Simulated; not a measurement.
**C3H12InN: single points with varied inputs**

Aim: run C3H12InN under a spread of inputs, and see what each costs and gives.

Computed with an electronic-structure code, Gaussian basis. Level: the settings change from run to run.

### Step 1. The molecule

An earlier PBE0-D4 in a triple-zeta def2 set relaxation fixed the geometry. In takes a core potential in def2 sets; no spin-orbit term is included.

SMILES `C[N+](C)(C)[InH3-]`, 17 atoms, charge 0, spin multiplicity 1.

Atoms are counted from 1 here; the program's logs count them from 0.

Bond lengths: C1–N2 1.460 Å, C1–H6 1.091 Å, C1–H7 1.099 Å, C1–H8 1.091 Å, N2–C3 1.460 Å, N2–C4 1.460 Å, N2–In5 2.386 Å, C3–H9 1.091 Å, C3–H10 1.091 Å, C3–H11 1.099 Å, C4–H12 1.091 Å, C4–H13 1.099 Å, C4–H14 1.091 Å, In5–H15 1.739 Å, In5–H16 1.739 Å, In5–H17 1.739 Å. Angles: N2–C1–H6 109.5°, N2–C1–H7 111.1°, N2–C1–H8 109.5°, H6–C1–H7 109.0°, H6–C1–H8 108.6°, H7–C1–H8 109.0°, C1–N2–C3 110.5°, C1–N2–C4 110.5°, C1–N2–In5 108.5°, C3–N2–C4 110.5°, C3–N2–In5 108.4°, C4–N2–In5 108.5°, N2–C3–H9 109.5°, N2–C3–H10 109.5°, N2–C3–H11 111.1°, H9–C3–H10 108.6°, H9–C3–H11 109.0°, H10–C3–H11 109.0° and more.

### Step 2. BHLYP/STO-3G

Options: atoms shaken by 0.15 Å, D4 dispersion.

in.yaml

```yaml
crystal:
  periodic: [false, false, false]
  atoms:
    - {symbol: C, position_ang: [-0.408170, 0.191965, -1.730217]}
    - {symbol: N, position_ang: [0.129349, -0.065965, -0.395719]}
    - {symbol: C, position_ang: [1.453029, 0.589081, 0.147344]}
    - {symbol: C, position_ang: [0.424253, -1.566777, 0.233849]}
    - {symbol: In, position_ang: [-1.505271, 0.629802, 1.232211]}
    - {symbol: H, position_ang: [-0.312050, 1.123810, -1.703612]}
    - {symbol: H, position_ang: [0.443644, -0.212044, -2.155821]}
    - {symbol: H, position_ang: [-0.859157, 0.010604, -1.684697]}
    - {symbol: H, position_ang: [1.728015, 0.424138, 1.074047]}
    - {symbol: H, position_ang: [1.033136, 1.737740, -0.183972]}
    - {symbol: H, position_ang: [2.230991, 0.114296, -0.534899]}
    - {symbol: H, position_ang: [0.441350, -1.730183, 0.983985]}
    - {symbol: H, position_ang: [1.044268, -2.046994, -0.441844]}
    - {symbol: H, position_ang: [-0.996194, -1.818953, -0.164005]}
    - {symbol: H, position_ang: [-1.401581, 2.566263, 1.116020]}
    - {symbol: H, position_ang: [-2.801424, -0.170646, 0.409316]}
    - {symbol: H, position_ang: [-0.964716, 0.188651, 3.084112]}
basis:
  gaussian: {orbitals: STO-3G}
hamiltonian: {xc: {name: BHLYP}, dispersion: d4}
```

Started as:

```
dft run in.yaml --threads 4 --pin off --events-out ev --progress --plain --max-ram 11315MiB
```

Log:

```text
Functional definition: BHLYP
  name "BHLYP"
  cite "Becke, J. Chem. Phys. 98, 1372 (1993) doi:10.1063/1.464304"
  cite "Becke, Phys. Rev. A 38, 3098 (1988) doi:10.1103/PhysRevA.38.3098"
  cite "Lee, Yang & Parr, Phys. Rev. B 37, 785 (1988) doi:10.1103/PhysRevB.37.785"
  parameter a = 0.5
  exchange = (1 - a)*b88_x + a*exact_x
  correlation = lyp_c
819 factors; integrals over basis functions are off by at most 7.0e-5 eV
mean field evaluation 1: about -159388.9104 eV, gradient 1.5e1 eV
mean field evaluation 2: about -159389.8725 eV, gradient 8.7e0 eV
mean field evaluation 4: about -159390.1403 eV, gradient 7.9e-1 eV
mean field evaluation 8: about -159390.1330 eV, gradient 8.7e-3 eV
mean field -159390.13299418 eV, -5857.4793490238 hartree, gradient 2.6e-5 eV, S^2 0.000000; 0 other end points of the search recorded, 0 dependent functions left out
reference -159390.13314857 eV, -5857.4793546973 hartree; 43, 43 occupied and 16, 16 virtual orbitals, 819 factors
Total energy: -159390.64554404 eV, -5857.4981848835 hartree
```

Run time: 0.85 s. Hardware: 4 threads of Arm Neoverse V2, shared host.

### Step 3. CAM-B3LYP/def2-mTZVP

This run has multiplicity 3, atoms shaken by 0.08 Å.

in.yaml

```yaml
crystal:
  periodic: [false, false, false]
  atoms:
    - {symbol: C, position_ang: [-0.188400, 0.345141, -1.425852]}
    - {symbol: N, position_ang: [0.147791, -0.181554, -0.021939]}
    - {symbol: C, position_ang: [1.464532, 0.501416, 0.227294]}
    - {symbol: C, position_ang: [0.180587, -1.617942, -0.027905]}
    - {symbol: In, position_ang: [-1.448450, 0.770286, 1.400306]}
    - {symbol: H, position_ang: [-0.273677, 1.359248, -1.624443]}
    - {symbol: H, position_ang: [0.501621, -0.128784, -2.166472]}
    - {symbol: H, position_ang: [-1.229272, -0.301143, -1.748598]}
    - {symbol: H, position_ang: [1.718954, 0.286985, 1.236158]}
    - {symbol: H, position_ang: [1.273770, 1.664340, 0.192266]}
    - {symbol: H, position_ang: [2.238143, 0.219438, -0.379715]}
    - {symbol: H, position_ang: [0.617171, -1.697330, 1.190788]}
    - {symbol: H, position_ang: [0.940785, -2.028660, -0.568882]}
    - {symbol: H, position_ang: [-0.674126, -2.013058, -0.206419]}
    - {symbol: H, position_ang: [-1.473956, 2.398712, 0.903562]}
    - {symbol: H, position_ang: [-2.876844, -0.206057, 0.757127]}
    - {symbol: H, position_ang: [-0.890841, 0.260292, 2.771894]}
basis:
  gaussian: {orbitals: def2-mTZVP}
magnetization: {spin_polarized: true, initial_magnetization: 2}
hamiltonian: {xc: {name: CAM-B3LYP}}
```

Same command.

Log:

```text
Functional definition: CAM-B3LYP
  name "CAM-B3LYP"
  cite "Yanai, Tew & Handy, Chem. Phys. Lett. 393, 51 (2004) doi:10.1016/j.cplett.2004.06.011"
  cite "Iikura, Tsuneda, Yanai & Hirao, J. Chem. Phys. 115, 3540 (2001) doi:10.1063/1.1383587"
  cite "Becke, Phys. Rev. A 38, 3098 (1988) doi:10.1103/PhysRevA.38.3098"
  cite "Lee, Yang & Parr, Phys. Rev. B 37, 785 (1988) doi:10.1103/PhysRevB.37.785"
  cite "Vosko, Wilk & Nusair, Can. J. Phys. 58, 1200 (1980) doi:10.1139/p80-159"
  parameter alpha = 0.19
  parameter beta = 0.46
  parameter omega = 0.33/bohr
  parameter ac = 0.81
  # Exact exchange under (alpha + beta erf(omega r))/r, Becke's under what is left of 1/r.
  exchange = (1 - alpha - beta)*b88_x + beta*b88_x_sr(omega) + alpha*exact_x + beta*exact_x_lr(omega)
  correlation = (1 - ac)*vwn5_c + ac*lyp_c
1629 factors; their error is unknown
489 factors; integrals over basis functions are off by at most 9.4e-6 eV
mean field evaluation 1: about -9948.1572 eV, gradient 4.6e1 eV
mean field evaluation 2: about -9929.0091 eV, gradient 7.3e1 eV
mean field evaluation 4: about -9959.2621 eV, gradient 4.3e0 eV
mean field evaluation 8: about -9959.5181 eV, gradient 3.9e-1 eV
mean field evaluation 16: about -9959.4910 eV, gradient 8.1e-3 eV
mean field evaluation 32: about -9959.4910 eV, gradient 6.1e-5 eV
mean field -9959.49099541 eV, -366.0045432960 hartree, gradient 2.6e-5 eV, S^2 2.006901; 6 other end points of the search recorded, 0 dependent functions left out
reference -9959.49117001 eV, -366.0045497124 hartree; 30, 28 occupied and 118, 120 virtual orbitals, 1629 factors
Total energy: -9959.49117001 eV, -366.0045497124 hartree
```

Run time: 11 s. Hardware: 4 threads of Arm Neoverse V2, shared host; peak memory 0.75 GiB.

⟨S²⟩ 2.007.

### Step 4. r2SCANh/def2-TZVPD

Options: atoms shaken by 0.15 Å, D4 dispersion.

in.yaml

```yaml
crystal:
  periodic: [false, false, false]
  atoms:
    - {symbol: C, position_ang: [0.040399, 0.451692, -1.594502]}
    - {symbol: N, position_ang: [0.507593, -0.050218, -0.351177]}
    - {symbol: C, position_ang: [1.319043, 0.469513, 0.424570]}
    - {symbol: C, position_ang: [0.328433, -1.564496, -0.063878]}
    - {symbol: In, position_ang: [-1.577943, 0.865140, 1.213016]}
    - {symbol: H, position_ang: [-0.370204, 1.206881, -1.288064]}
    - {symbol: H, position_ang: [0.339409, -0.137610, -2.191004]}
    - {symbol: H, position_ang: [-1.325637, -0.348659, -1.614381]}
    - {symbol: H, position_ang: [1.727422, 0.305828, 1.336156]}
    - {symbol: H, position_ang: [1.370400, 1.610521, -0.075106]}
    - {symbol: H, position_ang: [2.242519, 0.249007, -0.521226]}
    - {symbol: H, position_ang: [0.606112, -1.987203, 1.350963]}
    - {symbol: H, position_ang: [0.900810, -2.286515, -0.466294]}
    - {symbol: H, position_ang: [-0.676589, -2.006929, -0.082754]}
    - {symbol: H, position_ang: [-1.267965, 2.460523, 0.543938]}
    - {symbol: H, position_ang: [-2.862359, -0.217207, 0.510911]}
    - {symbol: H, position_ang: [-0.813483, 0.227973, 2.802928]}
basis:
  gaussian: {orbitals: def2-TZVPD}
hamiltonian: {xc: {name: r2SCANh}, dispersion: d4}
output: {forces: true}
```

Launched as before.

Log:

```text
Functional definition: r2SCANh
  name "r2SCANh"
  cite "Bursch, Neugebauer, Ehlert & Grimme, J. Chem. Phys. 156, 134105 (2022) doi:10.1063/5.0086040"
  cite "Furness, Kaplan, Ning, Perdew & Sun, J. Phys. Chem. Lett. 11, 8208 (2020) doi:10.1021/acs.jpclett.0c02405"
  cite "Furness, Kaplan, Ning, Perdew & Sun, J. Phys. Chem. Lett. 11, 9248 (2020) doi:10.1021/acs.jpclett.0c03077"
  parent r2scan
  parameter a = 0.1
  parameter k0 = 0.174
  parameter k1 = 0.065
  parameter a1 = 4.9479
  exchange = (1 - a)*r2scan_x(k0 = k0, k1 = k1, a1 = a1) + a*exact_x
  correlation = r2scan_c
1744 factors; their error is unknown
mean field evaluation 1: about -9943.9929 eV, gradient 7.7e1 eV
mean field evaluation 2: about -9883.8688 eV, gradient 1.6e2 eV
mean field evaluation 4: about -9958.6050 eV, gradient 9.6e0 eV
mean field evaluation 8: about -9958.8163 eV, gradient 1.0e-1 eV
mean field evaluation 16: about -9958.8069 eV, gradient 5.3e-4 eV
mean field -9958.80690391 eV, -365.9794033970 hartree, gradient 5.3e-5 eV, S^2 0.000000; 0 other end points of the search recorded, 0 dependent functions left out
the calculation of the forces begins
reference -9958.80692974 eV, -365.9794043463 hartree; 29, 29 occupied and 283, 283 virtual orbitals, 1744 factors
Total energy: -9958.93212911 eV, -365.9840053381 hartree
Atom 0 at     0.040399     0.451692    -1.594502 Å, force    -4.023619    -5.117442     7.900368 eV/Å
Atom 1 at     0.507593    -0.050218    -0.351177 Å, force   -11.549514   -10.057366     0.014247 eV/Å
Atom 2 at     1.319043     0.469513     0.424570 Å, force    10.403233     8.937852    -5.768512 eV/Å
Atom 3 at     0.328433    -1.564496    -0.063878 Å, force    -1.748175     1.374797     5.308103 eV/Å
Atom 4 at    -1.577943     0.865140     1.213016 Å, force     0.060097    -1.016624     0.463365 eV/Å
Atom 5 at    -0.370204     1.206881    -1.288064 Å, force    -3.774517     9.679687     0.654100 eV/Å
Atom 6 at     0.339409    -0.137610    -2.191004 Å, force     4.456861    -5.863154    -9.965251 eV/Å
Atom 7 at    -1.325637    -0.348659    -1.614381 Å, force     2.671983     1.873971    -0.216843 eV/Å
Atom 8 at     1.727422     0.305828     1.336156 Å, force     0.105292    -0.869197     2.829142 eV/Å
Atom 9 at     1.370400     1.610521    -0.075106 Å, force    -0.085267    -1.793091     2.748033 eV/Å
Atom 10 at     2.242519     0.249007    -0.521226 Å, force     1.449544     0.675832     3.203796 eV/Å
Atom 11 at     0.606112    -1.987203     1.350963 Å, force    -0.628002     1.964040    -3.875778 eV/Å
Atom 12 at     0.900810    -2.286515    -0.466294 Å, force     2.876060    -1.714204    -2.249612 eV/Å
Atom 13 at    -0.676589    -2.006929    -0.082754 Å, force    -0.222114     1.127789    -0.457747 eV/Å
Atom 14 at    -1.267965     2.460523     0.543938 Å, force    -0.084083    -0.350215     0.197043 eV/Å
Atom 15 at    -2.862359    -0.217207     0.510911 Å, force     0.594466     0.570966     0.305395 eV/Å
Atom 16 at    -0.813483     0.227973     2.802928 Å, force    -0.502246     0.576357    -1.089847 eV/Å
Dipole moment:     0.169938    -0.167759    -0.259513 e Å
```

Run time: 12 s. Hardware: 4 threads of Arm Neoverse V2, shared host; peak memory 1.3 GiB.

Largest force 15.315 eV/Å, dipole 1.69 D.

### Step 5. RPBE/STO-3G

This run has D4 dispersion.

in.yaml

```yaml
crystal:
  periodic: [false, false, false]
  atoms:
    - {symbol: C, position_ang: [-0.217032, 0.246054, -1.501506]}
    - {symbol: N, position_ang: [0.147605, -0.074291, -0.124631]}
    - {symbol: C, position_ang: [1.414491, 0.559344, 0.228766]}
    - {symbol: C, position_ang: [0.231455, -1.520291, 0.058212]}
    - {symbol: In, position_ang: [-1.549261, 0.772592, 1.322632]}
    - {symbol: H, position_ang: [-0.306202, 1.327254, -1.613249]}
    - {symbol: H, position_ang: [0.538534, -0.125747, -2.207140]}
    - {symbol: H, position_ang: [-1.179512, -0.208413, -1.739271]}
    - {symbol: H, position_ang: [1.656500, 0.336257, 1.268521]}
    - {symbol: H, position_ang: [1.325456, 1.640558, 0.116992]}
    - {symbol: H, position_ang: [2.229474, 0.198891, -0.413819]}
    - {symbol: H, position_ang: [0.473688, -1.743165, 1.097965]}
    - {symbol: H, position_ang: [1.003244, -1.956619, -0.590638]}
    - {symbol: H, position_ang: [-0.731128, -1.974613, -0.179403]}
    - {symbol: H, position_ang: [-1.382127, 2.439817, 0.858733]}
    - {symbol: H, position_ang: [-2.855853, -0.156966, 0.650708]}
    - {symbol: H, position_ang: [-0.818531, 0.238937, 2.807231]}
basis:
  gaussian: {orbitals: STO-3G}
hamiltonian: {xc: {name: RPBE}, dispersion: d4}
```

Launched as before.

Log:

```text
Functional definition: RPBE
  name "RPBE"
  cite "Hammer, Hansen & Nørskov, Phys. Rev. B 59, 7413 (1999) doi:10.1103/PhysRevB.59.7413"
  cite "Perdew, Burke & Ernzerhof, Phys. Rev. Lett. 77, 3865 (1996) doi:10.1103/PhysRevLett.77.3865"
  parameter kappa = 0.804
  parameter beta = 0.06672455060314922
  exchange = rpbe_x(kappa = kappa, mu = beta*pi^2/3)
  correlation = pbe_c(beta = beta)
826 factors; integrals over basis functions are off by at most 4.6e-5 eV
mean field evaluation 1: about -159423.6187 eV, gradient 2.4e1 eV
mean field evaluation 2: about -159424.1255 eV, gradient 2.1e1 eV
mean field evaluation 4: about -159425.7476 eV, gradient 1.3e0 eV
mean field evaluation 8: about -159425.5598 eV, gradient 1.8e-2 eV
mean field -159425.55982065 eV, -5858.7812608831 hartree, gradient 1.5e-5 eV, S^2 0.000000; 0 other end points of the search recorded, 0 dependent functions left out
reference -159425.55984890 eV, -5858.7812619213 hartree; 43, 43 occupied and 16, 16 virtual orbitals, 826 factors
Total energy: -159426.97928167 eV, -5858.8334251135 hartree
```

It took 0.8 s on 4 threads of Arm Neoverse V2, shared host.

### Step 6. CAM-B3LYP/def2-TZVPD

Set apart from the defaults: D3(BJ) with three-body dispersion.

Changes to in.yaml since step 5:

```diff
@@ -21,3 +21,4 @@
 basis:
-  gaussian: {orbitals: STO-3G}
-hamiltonian: {xc: {name: RPBE}, dispersion: d4}
+  gaussian: {orbitals: def2-TZVPD}
+hamiltonian: {xc: {name: CAM-B3LYP}, dispersion: d3bjatm}
+output: {forces: true}
```

Launched as before.

Log:

```text
Functional definition: CAM-B3LYP
  name "CAM-B3LYP"
  cite "Yanai, Tew & Handy, Chem. Phys. Lett. 393, 51 (2004) doi:10.1016/j.cplett.2004.06.011"
  cite "Iikura, Tsuneda, Yanai & Hirao, J. Chem. Phys. 115, 3540 (2001) doi:10.1063/1.1383587"
  cite "Becke, Phys. Rev. A 38, 3098 (1988) doi:10.1103/PhysRevA.38.3098"
  cite "Lee, Yang & Parr, Phys. Rev. B 37, 785 (1988) doi:10.1103/PhysRevB.37.785"
  cite "Vosko, Wilk & Nusair, Can. J. Phys. 58, 1200 (1980) doi:10.1139/p80-159"
  parameter alpha = 0.19
  parameter beta = 0.46
  parameter omega = 0.33/bohr
  parameter ac = 0.81
  # Exact exchange under (alpha + beta erf(omega r))/r, Becke's under what is left of 1/r.
  exchange = (1 - alpha - beta)*b88_x + beta*b88_x_sr(omega) + alpha*exact_x + beta*exact_x_lr(omega)
  correlation = (1 - ac)*vwn5_c + ac*lyp_c
1819 factors; their error is unknown
852 factors; integrals over basis functions are off by at most 8.3e-6 eV
mean field evaluation 1: about -9962.3461 eV, gradient 5.3e1 eV
mean field evaluation 2: about -9962.2758 eV, gradient 5.4e1 eV
mean field evaluation 4: about -9968.5801 eV, gradient 2.7e0 eV
mean field evaluation 8: about -9968.5914 eV, gradient 6.8e-2 eV
mean field evaluation 16: about -9968.5838 eV, gradient 1.7e-4 eV
mean field -9968.58382014 eV, -366.3386984412 hartree, gradient 3.6e-5 eV, S^2 0.000000; 0 other end points of the search recorded, 0 dependent functions left out
the calculation of the forces begins
reference -9968.58399786 eV, -366.3387049725 hartree; 29, 29 occupied and 283, 283 virtual orbitals, 1819 factors
Total energy: -9968.91858351 eV, -366.3510007682 hartree
Atom 0 at    -0.217032     0.246054    -1.501506 Å, force    -0.064331     0.048875    -0.149689 eV/Å
Atom 1 at     0.147605    -0.074291    -0.124631 Å, force    -0.022460     0.011197     0.019683 eV/Å
Atom 2 at     1.414491     0.559344     0.228766 Å, force     0.133522     0.086867     0.059802 eV/Å
Atom 3 at     0.231455    -1.520291     0.058212 Å, force    -0.009897    -0.165237     0.039269 eV/Å
Atom 4 at    -1.549261     0.772592     1.322632 Å, force    -0.007962     0.003908     0.006582 eV/Å
Atom 5 at    -0.306202     1.327254    -1.613249 Å, force     0.008614    -0.077141    -0.001694 eV/Å
Atom 6 at     0.538534    -0.125747    -2.207140 Å, force    -0.050189     0.023982     0.054841 eV/Å
Atom 7 at    -1.179512    -0.208413    -1.739271 Å, force     0.070425     0.031721     0.007322 eV/Å
Atom 8 at     1.656500     0.336257     1.268521 Å, force    -0.007463     0.016755    -0.075410 eV/Å
Atom 9 at     1.325456     1.640558     0.116992 Å, force     0.015889    -0.075692     0.006168 eV/Å
Atom 10 at     2.229474     0.198891    -0.413819 Å, force    -0.061842     0.021731     0.042316 eV/Å
Atom 11 at     0.473688    -1.743165     1.097965 Å, force    -0.012881     0.007266    -0.076120 eV/Å
Atom 12 at     1.003244    -1.956619    -0.590638 Å, force    -0.053344     0.036779     0.043662 eV/Å
Atom 13 at    -0.731128    -1.974613    -0.179403 Å, force     0.072507     0.023752     0.014349 eV/Å
Atom 14 at    -1.382127     2.439817     0.858733 Å, force    -0.015264    -0.060447     0.025663 eV/Å
Atom 15 at    -2.855853    -0.156966     0.650708 Å, force     0.041956     0.040598     0.033519 eV/Å
Atom 16 at    -0.818531     0.238937     2.807231 Å, force    -0.037281     0.025086    -0.050263 eV/Å
Dipole moment:     0.642305    -0.320556    -0.547810 e Å
```

It took 10 s on 4 threads of Arm Neoverse V2, shared host; peak memory 1.7 GiB.

Largest force 0.170 eV/Å, dipole 4.34 D.

### Step 7. wB97/def2-TZVPD

Changes to in.yaml since step 6:

```diff
@@ -22,3 +22,3 @@
   gaussian: {orbitals: def2-TZVPD}
-hamiltonian: {xc: {name: CAM-B3LYP}, dispersion: d3bjatm}
+hamiltonian: {xc: {name: wB97}}
 output: {forces: true}
```

Launched as before.

Log:

```text
Functional definition: wB97
  name "wB97"
  cite "Chai & Head-Gordon, J. Chem. Phys. 128, 084106 (2008) doi:10.1063/1.2834918"
  cite "Becke, J. Chem. Phys. 107, 8554 (1997) doi:10.1063/1.475007"
  parameter omega = 0.4/bohr
  parameter cx1 = 1.13116
  parameter cx2 = -2.74915
  parameter cx3 = 12.0900
  parameter cx4 = -5.71642
  parameter css1 = -2.55352
  parameter css2 = 11.8926
  parameter css3 = -26.9452
  parameter css4 = 17.0927
  parameter cos1 = 3.99051
  parameter cos2 = -17.0066
  parameter cos3 = 1.07292
  parameter cos4 = 8.88211
  # The coefficients of nought are those of the uniform gas.
  exchange = spin_sum(e_x_unif_sr(omega)*poly(b97_u_x, 1, cx1, cx2, cx3, cx4)) + exact_x_lr(omega)
  correlation = spin_sum(e_c_pw_same_spin*poly(b97_u_same, 1, css1, css2, css3, css4))
      + integral(e_c_pw_opposite_spin*poly(b97_u_opposite, 1, cos1, cos2, cos3, cos4))
1744 factors; their error is unknown
933 factors; integrals over basis functions are off by at most 9.7e-6 eV
mean field evaluation 1: about -9968.8034 eV, gradient 3.7e1 eV
mean field evaluation 2: about -9970.5443 eV, gradient 2.8e1 eV
mean field evaluation 4: about -9972.1568 eV, gradient 2.1e0 eV
mean field evaluation 8: about -9972.1548 eV, gradient 6.7e-2 eV
mean field evaluation 16: about -9972.0968 eV, gradient 2.4e-4 eV
mean field -9972.09676661 eV, -366.4677968428 hartree, gradient 2.3e-5 eV, S^2 0.000000; 0 other end points of the search recorded, 0 dependent functions left out
the calculation of the forces begins
reference -9972.09674627 eV, -366.4677960953 hartree; 29, 29 occupied and 283, 283 virtual orbitals, 1744 factors
Total energy: -9972.09674627 eV, -366.4677960953 hartree
Atom 0 at    -0.217032     0.246054    -1.501506 Å, force    -0.011467     0.015218    -0.106182 eV/Å
Atom 1 at     0.147605    -0.074291    -0.124631 Å, force    -0.114687     0.057257     0.097817 eV/Å
Atom 2 at     1.414491     0.559344     0.228766 Å, force     0.101238     0.036925     0.012651 eV/Å
Atom 3 at     0.231455    -1.520291     0.058212 Å, force     0.019554    -0.106683     0.001040 eV/Å
Atom 4 at    -1.549261     0.772592     1.322632 Å, force     0.012105    -0.006129    -0.010324 eV/Å
Atom 5 at    -0.306202     1.327254    -1.613249 Å, force    -0.003382     0.058440    -0.008358 eV/Å
Atom 6 at     0.538534    -0.125747    -2.207140 Å, force     0.028959    -0.015548    -0.012024 eV/Å
Atom 7 at    -1.179512    -0.208413    -1.739271 Å, force    -0.051176    -0.025460    -0.015135 eV/Å
Atom 8 at     1.656500     0.336257     1.268521 Å, force     0.015569    -0.012555     0.055658 eV/Å
Atom 9 at     1.325456     1.640558     0.116992 Å, force    -0.002622     0.058514    -0.007432 eV/Å
Atom 10 at     2.229474     0.198891    -0.413819 Å, force     0.016576    -0.017944    -0.025213 eV/Å
Atom 11 at     0.473688    -1.743165     1.097965 Å, force     0.014817    -0.013813     0.055592 eV/Å
Atom 12 at     1.003244    -1.956619    -0.590638 Å, force     0.025590    -0.001986    -0.023792 eV/Å
Atom 13 at    -0.731128    -1.974613    -0.179403 Å, force    -0.050829    -0.026316    -0.014357 eV/Å
Atom 14 at    -1.382127     2.439817     0.858733 Å, force    -0.014542    -0.076583     0.027913 eV/Å
Atom 15 at    -2.855853    -0.156966     0.650708 Å, force     0.055962     0.047873     0.037635 eV/Å
Atom 16 at    -0.818531     0.238937     2.807231 Å, force    -0.041664     0.028792    -0.065488 eV/Å
Dipole moment:     0.642553    -0.320679    -0.548031 e Å
```

It took 13 s on 4 threads of Arm Neoverse V2, shared host; peak memory 1.1 GiB.

Largest force 0.161 eV/Å, dipole 4.34 D.

(Part 1 of 2 ends here.)
